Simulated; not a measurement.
# Germanium tetrachloride (GeCl4): trial inputs and their diagnosis

Aim: try 3 inputs for germanium tetrachloride (GeCl4) as typed, read how each ends, and find what has to change.

Computed with an electronic-structure code, Gaussian basis. Level: the settings change from run to run.

## (1) The relaxed structure

The geometry comes from an earlier relaxation with PBE0-D4 in a triple-zeta def2 set; it is a stationary point.

SMILES `[Cl][Ge]([Cl])([Cl])[Cl]`, 5 atoms, charge 0, spin multiplicity 1.

Atoms are counted from 1 here; the program's logs count them from 0.

Bond lengths: Cl1–Ge2 2.116 Å, Ge2–Cl3 2.116 Å, Ge2–Cl4 2.116 Å, Ge2–Cl5 2.116 Å. Angles: Cl1–Ge2–Cl3 109.5°, Cl1–Ge2–Cl4 109.5°, Cl1–Ge2–Cl5 109.5°, Cl3–Ge2–Cl4 109.5°, Cl3–Ge2–Cl5 109.5°, Cl4–Ge2–Cl5 109.5°.

## (2) Try 1

File in.yaml:

```yaml
crystal:
  periodic: [false, false, false]
  atoms:
    - {symbol: Cl, position_ang: [-0.979009, -0.096347, 1.860618]}
    - {symbol: Ge, position_ang: [0.009970, -0.014727, -0.008289]}
    - {symbol: Cl, position_ang: [1.641552, -1.362157, -0.002361]}
    - {symbol: Cl, position_ang: [-1.341784, -0.550559, -1.545577]}
    - {symbol: Cl, position_ang: [0.719072, 1.950190, -0.345791]}
basis:
  gaussian: {orbitals: cc-pVTZ-DK, fitting: {mean_field: cc-pVTZ-jkfit}}
magnetization: {spin_polarized: true, initial_magnetization: 3}
hamiltonian: {xc: {name: wB97}}
```

Command:

```bash
dft run in.yaml --threads 4 --pin off --events-out ev --progress --plain --max-ram 10444MiB
```

The program printed:

```text
Error: a molecule whose nuclei and cores have a total charge of 100 cannot have a net charge of 0 together with 3 unpaired electrons
```

Run time: 0.05 s. Hardware: 4 threads of Intel Xeon 6975P-C, shared host.

**Diagnosis.** Refused before any calculation. The number of unpaired electrons doesn't fit the electron count. Fix: make charge and initial_magnetization agree: an even electron count takes an even number of unpaired electrons.

## (3) Try 2

File in.yaml:

```yaml
crystal:
  periodic: [false, false, false]
  atoms:
    - {symbol: Cl, position_ang: [-0.979009, -0.096347, 1.860618]}
    - {symbol: Ge, position_ang: [0.009970, -0.014727, -0.008289]}
    - {symbol: Cl, position_ang: [1.641552, -1.362157, -0.002361]}
    - {symbol: Cl, position_ang: [-1.341784, -0.550559, -1.545577]}
    - {symbol: Cl, position_ang: [0.719072, 1.950190, -0.345791]}
basis:
  gaussian: {orbitals: 6-31G}
total_charge: 1
magnetization: {spin_polarized: true, initial_magnetization: 1}
hamiltonian: {xc: {name: HF}}
correlation: {method: mp2, frozen_orbitals: {Cl: 0}}
scf: {lower_state_search: off}
```

The command is unchanged.

The program printed:

```text
Functional definition: HF
  name "HF"
  cite "Fock, Z. Phys. 61, 126 (1930) doi:10.1007/BF01340294"
  parent pbe
  exchange = exact_x
  correlation = 0
these checks for a lower state are left out or cut short: stability, starts, cluster_reference, orbital_swaps, neighbouring_geometries, increment
Error: "frozen_orbitals" has no count for Ge
```

It took 0.05 s on 4 threads of Intel Xeon 6975P-C, shared host.

Diagnosis: Refused before any calculation. Frozen orbitals are typed for one element alone, and the program wants a count for each. It also asks for charge 1 and multiplicity 2, another species or state than the molecule above. To mend it, leave frozen_orbitals out, or give every element a count that its core really has, and set charge and spin to those of the species named.

## (4) Try 3

File in.yaml:

```yaml
crystal:
  periodic: [false, false, false]
  atoms:
    - {symbol: Cl, position_ang: [-0.979009, -0.096347, 1.860618]}
    - {symbol: Ge, position_ang: [0.009970, -0.014727, -0.008289]}
    - {symbol: Cl, position_ang: [1.641552, -1.362157, -0.002361]}
    - {symbol: Cl, position_ang: [-1.341784, -0.550559, -1.545577]}
    - {symbol: Cl, position_ang: [0.719072, 1.950190, -0.345791]}
basis:
  gaussian: {orbitals: x2c-TZVPPall}
total_charge: -1
magnetization: {spin_polarized: true, initial_magnetization: 1}
hamiltonian: {xc: {name: HF}}
correlation: {method: mp2, frozen_orbitals: {Cl: 0}}
output: {forces: true}
```

Same command.

The program printed:

```text
Functional definition: HF
  name "HF"
  cite "Fock, Z. Phys. 61, 126 (1930) doi:10.1007/BF01340294"
  parent pbe
  exchange = exact_x
  correlation = 0
Error: "frozen_orbitals" has no count for Ge
```

Wall time 0.05 s (4 threads of Intel Xeon 6975P-C, shared host).

What is wrong: The program refused the input. Frozen orbitals are typed for one element alone, and the program wants a count for each. It also asks for charge -1 and multiplicity 2, another species or state than the molecule above. Cure: leave frozen_orbitals out, or give every element a count that its core really has, and set charge and spin to those of the species named.

## (5) Summary

| try | level | ended | cause | time |
| --- | --- | --- | --- | --- |
| 1 | wB97/cc-pVTZ-DK | refused | the number of unpaired electrons doesn't fit the electron count | 0.05 s |
| 2 | MP2/6-31G | refused | frozen orbitals are typed for one element alone, and the program wants a count for each | 0.05 s |
| 3 | MP2/x2c-TZVPPall | refused | frozen orbitals are typed for one element alone, and the program wants a count for each | 0.05 s |

3 refused. A refusal costs next to no computing time.
